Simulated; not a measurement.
# VCl2O: magnetic states, part 2 of 3

This session on VCl2O sets out to find which magnetic order is lowest.

DFT PBE, scalar-relativistic, plane waves, PAW.

## 5. Magnetic start: large parallel starting moments

input.yaml reads:

```yaml
crystal:
  lattice:
    - [-1.758944, 1.82108, 6.544549]
    - [1.758944, -1.82108, 6.544549]
    - [1.758944, 1.82108, -6.544549]
  atoms:
    - { symbol: V, position: [0.5, 0.0, 0.5], spin: 3.5 }
    - { symbol: Cl, position: [0.627182, 0.627182, 0.0] }
    - { symbol: Cl, position: [0.372818, 0.372818, 0.0] }
    - { symbol: O, position: [0.0, 0.0, 0.0] }
basis:
  ecutwfc: 420
kpoints:
  mp_grid: { grid: [16, 16, 16] }
hamiltonian:
  xc: pbe
scf:
  occupations: { method: gaussian, width: 0.1 }
  lower_state_search: "off"
output:
  forces: true
  stress: true
  eigenvalues: true
  populations: true
magnetization:
  spin_polarized: true
```

Started as:

```bash
dft run input.yaml --threads 1 --pin off --max-ram 2560MiB --backend cpu --events-out ev --progress --plain --runs-dir out
```

Output:

```text
Warning: RAYON_NUM_THREADS=1 ignored (pool sized by the plan → 1); use --threads N
basis.fft_grid_basis auto: the FFT boxes are laid along the combinations [[1, 0, 1], [0, 1, 1], [0, 0, 1]] of the cell's own vectors, 3.642, 3.518 and 7.017 Å long. The dense box has 25×24×48 points. Along the cell's own vectors, as sized, it would have 48×48×48, 3.84 times as many. Of the 8 symmetry operations that the crystal satisfies within crystal.symmetry.tolerance (time reversal apart; of a slab, those that keep its plane) the dense box along the cell's own vectors carries 8, and the one as laid loses 6 of those. basis.fft_grid_basis: typed keeps the cell's own vectors: state it where this run's energies or levels are differenced outside the engine with another run's, or held beside a run that keeps those vectors.
Engine: dft, aarch64-unknown-linux-gnu
Pseudopotentials: kind: paw
Pseudopotential: V, paw, valence charge 13, recommended cutoff 420 eV (normal), V.paw
Pseudopotential: Cl, paw, valence charge 7, recommended cutoff 420 eV (normal), Cl.paw
Pseudopotential: O, paw, valence charge 6, recommended cutoff 420 eV (normal), O.paw
Functional definition: PBE
  parameter kappa = 0.804
  parameter beta = 0.06672455060314922
  exchange = pbe_x(kappa = kappa, mu = beta*pi^2/3)
  correlation = pbe_c(beta = beta)
Crystal: 4 atoms, lattice volume = 83.853 Å³
Basis set: ecut = 420 eV, 1639 PW (Γ), FFT grids on a1+a3, a2+a3, a3, exchange–correlation on 50×48×96 points (8 copies of the dense FFT grid, shifted against one another)
Bands: 23, of which v1, the nominal top of the filled ones, is band 17 counted from 1 (16 counted from 0)
Symmetry: 8 space group operations
Space group: Immm (ITA 71), of the structure as read, at distance tolerance 4.4e-5 Å
Magnetic group: BNS 71.533 (UNI 631), of the structure as read, at distance tolerance 4.4e-5 Å
k-points: 621 of 4096
Non-local potential: V, projectors of the file, l = 0: 3, l = 1: 2, l = 2: 3, l = 3: 1
Non-local potential: Cl, projectors of the file, l = 0: 2, l = 1: 2, l = 2: 2
Non-local potential: O, projectors of the file, l = 0: 2, l = 1: 2, l = 2: 1
PAW form: soft (Blöchl's): semilocal exchange-correlation on the pseudo side does not see the compensation charge
PAW one-centre angular grid: V, 590 points (default); XC on 64 Gauss nodes
PAW one-centre angular grid: Cl, 110 points (default); XC on 64 Gauss nodes
PAW one-centre angular grid: O, 110 points (default); XC on 64 Gauss nodes
Initial density: superposition of atomic densities (chi_scale 0.1, normalization cell, long waves kept (reshape's long-wave potential 0.11 eV rms))
Starting moments: Σ|m| = 3.5 μB on 1 of 4 sites
Initial wavefunctions: pseudopotential atomic-orbital guess
Functional: x = pbe(κ = 0.804, μ = 0.2195149727645171), c = pbe(β = 0.06672455060314922)
SCF iter   1: F=—  HF=-5642.911357 eV  |F-HF|=—  |Δ(HF+E_count)|=         —  Δρ=9.39e-2 (↑3.86e-2 ↓9.39e-2)  dr2=1.55e1  dr2_m=2.14e0  M=1.227 μB ∫|m|=2.900 μB  β_m=0.30  ethr=3.10e-3  ⟨swp⟩=6.0  Hψ=131276  notcnv=0
preconditioner: auto → Kerker (q_TF=auto, 2.336 Å⁻¹)  [metal: Δε(μ)=0.001 eV  Ē_g=9.874 eV  σ=0.100 eV  W_gap=0.01  n_scr=20 (ndim 8)  ℏωp=20.3 eV  f_vac=0.137  D(μ)=2.82/eV (n_scr^D=20)]
spin=Collinear: Kerker preconditioning applied to the charge; magnetization (m = ρ↑ − ρ↓) channel mixes plain (no charge-response kernel on spin).
SCF iter   2: F=—  HF=-5642.393957 eV  |F-HF|=—  |Δ(HF+E_count)|=   5.17e-1  Δρ=7.81e-2 (↑7.81e-2 ↓4.93e-2)  dr2=2.03e0  dr2_m=2.82e0  M=1.000 μB ∫|m|=1.847 μB  β_m=0.30  ethr=3.10e-3  ⟨swp⟩=3.0  Hψ=68361  notcnv=0  defer=1910
SCF iter   3: F=—  HF=-5642.495072 eV  |F-HF|=—  |Δ(HF+E_count)|=   1.01e-1  Δρ=4.52e-2 (↑4.52e-2 ↓3.97e-2)  dr2=7.62e-1  dr2_m=1.29e0  M=1.000 μB ∫|m|=1.925 μB  β_m=0.30  ethr=3.10e-3  ⟨swp⟩=2.1  Hψ=43916  notcnv=0  defer=1989
SCF iter   4: F=—  HF=-5642.566516 eV  |F-HF|=—  |Δ(HF+E_count)|=   7.14e-2  Δρ=3.20e-2 (↑2.81e-2 ↓3.20e-2)  dr2=3.67e-1  dr2_m=6.64e-1  M=1.000 μB ∫|m|=1.866 μB  β_m=0.30  ethr=2.31e-3  ⟨swp⟩=2.5  Hψ=45095  notcnv=0  defer=1990
SCF iter   5: F=—  HF=-5642.603931 eV  |F-HF|=—  |Δ(HF+E_count)|=   3.74e-2  Δρ=2.49e-2 (↑2.49e-2 ↓2.24e-2)  dr2=6.79e-2  dr2_m=4.20e-1  M=1.000 μB ∫|m|=1.704 μB  β_m=0.30  ethr=1.11e-3  ⟨swp⟩=2.2  Hψ=42326  notcnv=0  defer=2070
SCF iter   6: F=—  HF=-5642.659198 eV  |F-HF|=—  |Δ(HF+E_count)|=   5.53e-2  Δρ=1.95e-2 (↑1.43e-2 ↓1.95e-2)  dr2=6.97e-2  dr2_m=2.13e-1  M=1.000 μB ∫|m|=1.689 μB  β_m=0.30  ethr=2.06e-4  ⟨swp⟩=2.2  Hψ=44237  notcnv=0  defer=2071
SCF iter   7: F=—  HF=-5642.690606 eV  |F-HF|=—  |Δ(HF+E_count)|=   3.14e-2  Δρ=1.37e-2 (↑1.37e-2 ↓1.34e-2)  dr2=8.30e-3  dr2_m=1.39e-1  M=1.000 μB ∫|m|=1.605 μB  β_m=0.30  ethr=2.06e-4  ⟨swp⟩=2.2  Hψ=42486  notcnv=0  defer=2079
Mixer restart at iter 7: flushing history
spin-set hold released at iteration 7 (site moments contracting): the magnetisation degrees of freedom join the quasi-Newton model from the next iteration; the mixer history was flushed
SCF iter   8: F=—  HF=-5642.712346 eV  |F-HF|=—  |Δ(HF+E_count)|=   2.17e-2  Δρ=1.05e-2 (↑1.05e-2 ↓1.03e-2)  dr2=5.89e-3  dr2_m=8.23e-2  M=1.000 μB ∫|m|=1.562 μB  β_m=0.65  ethr=2.51e-5  ⟨swp⟩=1.2  Hψ=33699  notcnv=0  defer=2079
SCF iter   9: F=—  HF=-5642.748909 eV  |F-HF|=—  |Δ(HF+E_count)|=   3.66e-2  Δρ=2.01e-3 (↑2.01e-3 ↓9.55e-4)  dr2=1.79e-3  dr2_m=1.54e-3  M=1.000 μB ∫|m|=1.392 μB  β_m=0.82  ethr=1.79e-5  ⟨swp⟩=2.0  Hψ=52641  notcnv=0  defer=2079
SCF iter  10: F=—  HF=-5642.751246 eV  |F-HF|=—  |Δ(HF+E_count)|=   2.34e-3  Δρ=1.70e-3 (↑1.21e-3 ↓1.70e-3)  dr2=7.55e-3  dr2_m=1.50e-4  M=1.000 μB ∫|m|=1.364 μB  β_m=0.68  ethr=5.43e-6  ⟨swp⟩=2.0  Hψ=46902  notcnv=0  defer=2079
SCF iter  11: F=—  HF=-5642.750595 eV  |F-HF|=—  |Δ(HF+E_count)|=   6.51e-4  Δρ=8.96e-4 (↑8.96e-4 ↓3.18e-4)  dr2=9.92e-4  dr2_m=1.69e-4  M=1.000 μB ∫|m|=1.350 μB  β_m=0.75  ethr=5.43e-6  ⟨swp⟩=2.4  Hψ=44510  notcnv=0  defer=2082
SCF iter  12: F=—  HF=-5642.750675 eV  |F-HF|=—  |Δ(HF+E_count)|=   8.04e-5  Δρ=1.91e-4 (↑1.91e-4 ↓8.14e-5)  dr2=1.60e-4  dr2_m=7.86e-6  M=1.000 μB ∫|m|=1.338 μB  β_m=0.80  ethr=3.00e-6  ⟨swp⟩=2.9  Hψ=45888  notcnv=0  defer=2082
SCF iter  13: F=—  HF=-5642.750679 eV  |F-HF|=—  |Δ(HF+E_count)|=   3.05e-6  Δρ=9.22e-5 (↑9.22e-5 ↓8.65e-5)  dr2=6.04e-5  dr2_m=4.72e-7  M=1.000 μB ∫|m|=1.335 μB  β_m=0.90  ethr=4.86e-7  ⟨swp⟩=1.5  Hψ=33772  notcnv=0  defer=2082
SCF iter  14: F=—  HF=-5642.750675 eV  |F-HF|=—  |Δ(HF+E_count)|=   3.15e-6  Δρ=3.91e-5 (↑2.55e-5 ↓3.91e-5)  dr2=8.36e-6  dr2_m=4.57e-7  M=1.000 μB ∫|m|=1.334 μB  β_m=0.95  ethr=1.83e-7  ⟨swp⟩=2.3  Hψ=37794  notcnv=0  defer=2082
SCF iter  15: F=—  HF=-5642.750676 eV  |F-HF|=—  |Δ(HF+E_count)|=   1.84e-7  Δρ=1.04e-5 (↑1.04e-5 ↓7.82e-6)  dr2=2.76e-7  dr2_m=2.12e-8  M=1.000 μB ∫|m|=1.335 μB  β_m=0.98  ethr=2.53e-8  ⟨swp⟩=2.0  Hψ=36419  notcnv=0  defer=2082
iter 16 met the thresholds in force, and the SCF goes on: an eigenvalue changes by 0.95 meV, over its tolerance of 0.50 meV (output.eigenvalues, Limitations)
SCF iter  16: F=-5642.750676 eV  HF=-5642.750676 eV  |F-HF|=2.98e-8  |Δ(HF+E_count)|=   7.28e-8  Δρ=3.48e-6 (↑3.48e-6 ↓3.00e-6)  dr2=3.85e-8  dr2_m=4.54e-10  M=1.000 μB ∫|m|=1.335 μB  β_m=0.99  ethr=3.03e-10  ⟨swp⟩=9.8  Hψ=124332  notcnv=0
SCF iter  17: F=-5642.750676 eV  HF=-5642.750676 eV  |F-HF|=7.19e-11  |Δ(HF+E_count)|=  2.56e-10  Δρ=3.92e-7 (↑3.92e-7 ↓3.04e-7)  dr2=4.73e-10  dr2_m=1.68e-11  M=1.000 μB ∫|m|=1.335 μB  ethr=1.17e-10  ⟨swp⟩=2.0  Hψ=79297  notcnv=0
SCF 1 converged in 17 iterations: F = -5642.750676 eV  dr2 = 4.73e-10
SCF converged after 17 iterations
an eigenvalue changed by more than its tolerance at an iteration that met the thresholds in force, so the SCF went on 1 time: the last check found none over its tolerance
Magnetization: 1.0000 μB (17.0000 up, 16.0000 down)
Absolute magnetization: 1.3345 μB (∫|ρ↑−ρ↓|, with the PAW one-centre terms)
Spin contamination: 0.0213 ħ² per cell (⟨S²⟩ above its minimum at these occupations)
Per-site moments (μB) at R_I (Å): [(0.7999686257587716, 0.7511955), (-0.012618029758031632, 0.9989913980171943), (-0.012618029758031696, 0.9989913980171944), (-0.10206739700117097, 0.7511955)]
Free energy (F): -5642.750676 eV
Harris-Foulkes:  -5642.750676 eV  (|F-HF|=7.19e-11)
Internal energy: -5642.741791 eV  (E = F + TS)
E sigma→0 (E₀):  -5642.746233 eV
Entropy (-TS):   -0.008884 eV (-2.221 meV/atom)
Fermi energy:    3.635905 eV
--- Per-component energies (eV) ---
  E_band       = -394.661372
  E_kinetic    = 827.156125
  E_local      = -3431.532427  (includes V_loc(G=0)·N_el)
  E_nonlocal   = 56.218516
  E_hartree    = 1438.088252
  E_xc         = -416.051042
  E_vxc        = -500.205763  (∫ρ·V_xc dr)
  E_paw        = -2586.560916  (= ΣΔE_a)
  E_vpaw       = -222.478061  (= ΣTr[D̂ρ^β])
  E_aug_tail   = 0.002833  (compensation charges beyond the density's cutoff)
  E_ewald      = -1530.063133
  E_smearing   = -0.008884  (= −TS)
  E_closure    = 0.000000  (closes the sum)
  Σ components = -5642.750676   (vs F -5642.750676, Δ=0.00e0)
--- Forces (eV/Å), atoms counted from 1 ---
  atom   1  V     -0.00000000     0.00000000    -0.00000000
  atom   2  Cl    -0.00000000     0.00000000    -0.23081979
  atom   3  Cl     0.00000000     0.00000000     0.23081979
  atom   4  O     -0.00000000     0.00000000     0.00000000
  max |Σ_I F_I| component: 5.43e-29 eV/Å
--- Stress (GPa, compression-positive) ---
       -1.474316       0.000000       0.000000
        0.000000      -3.791245      -0.000000
        0.000000      -0.000000      -1.194690
  P = ⅓ Tr σ = -2.1534 GPa (-21.534 kbar)
--- Band table (eV; the first three rows and the last of 1242) ---
  k-point 0 ↑: bands = ["-61.8657", "-35.7929", "-35.6057", "-35.5985", "-14.5337", "-11.2789", "-10.8855", "-1.1351", "0.0957", "0.3127", "0.6898", "0.8042", "1.4972", "2.1076", "2.3459", "2.4529", "2.9338", "3.5286", "4.1643", "5.6200", "5.7583", "9.8238", "11.5353"]
  k-point 1 ↑: bands = ["-61.8656", "-35.7950", "-35.6053", "-35.5996", "-14.4956", "-11.2631", "-10.8773", "-1.1029", "0.0441", "0.1734", "0.6071", "0.6469", "1.5534", "2.0668", "2.2013", "2.3326", "3.0538", "3.7138", "4.1803", "5.7257", "5.7911", "10.0012", "11.7147"]
  k-point 2 ↑: bands = ["-61.8653", "-35.8008", "-35.6044", "-35.6027", "-14.3857", "-11.2169", "-10.8541", "-1.0085", "-0.2105", "-0.1104", "0.3795", "0.4072", "1.4772", "1.5706", "2.1756", "2.3521", "3.2354", "4.0730", "4.2781", "5.6626", "6.2228", "10.4459", "12.2106"]
  k-point 620 ↓: bands = ["-60.7880", "-35.2198", "-34.3043", "-34.2752", "-14.6744", "-11.2008", "-10.9910", "-0.4650", "0.2486", "0.2573", "0.5005", "0.5841", "1.4984", "1.7125", "2.1734", "2.3055", "4.3004", "4.7402", "4.8544", "6.1729", "6.5584", "10.8520", "11.3354"]
--- Löwdin populations: 4 sites ---
  site symbol       q [e]    m [muB]
     0      V     11.8108     1.1541
     1     Cl      7.2570    -0.0173
     2     Cl      7.2570    -0.0173
     3      O      6.5560    -0.1311
  spilling = 0.003612 (of n_electrons = 33.000000)
```

It took 7 min on 1 thread of Arm Neoverse N1, shared host; peak memory 1.6 GiB.

Read-out: -1410.6866 eV/atom at zero smearing, pressure -2.15 GPa, largest force 0.231 eV/Å and no gap on the mesh. Site moments in spheres: V +0.80, O -0.10 μB; cell moment 1.00 μB.

[end of part 2 of 3]
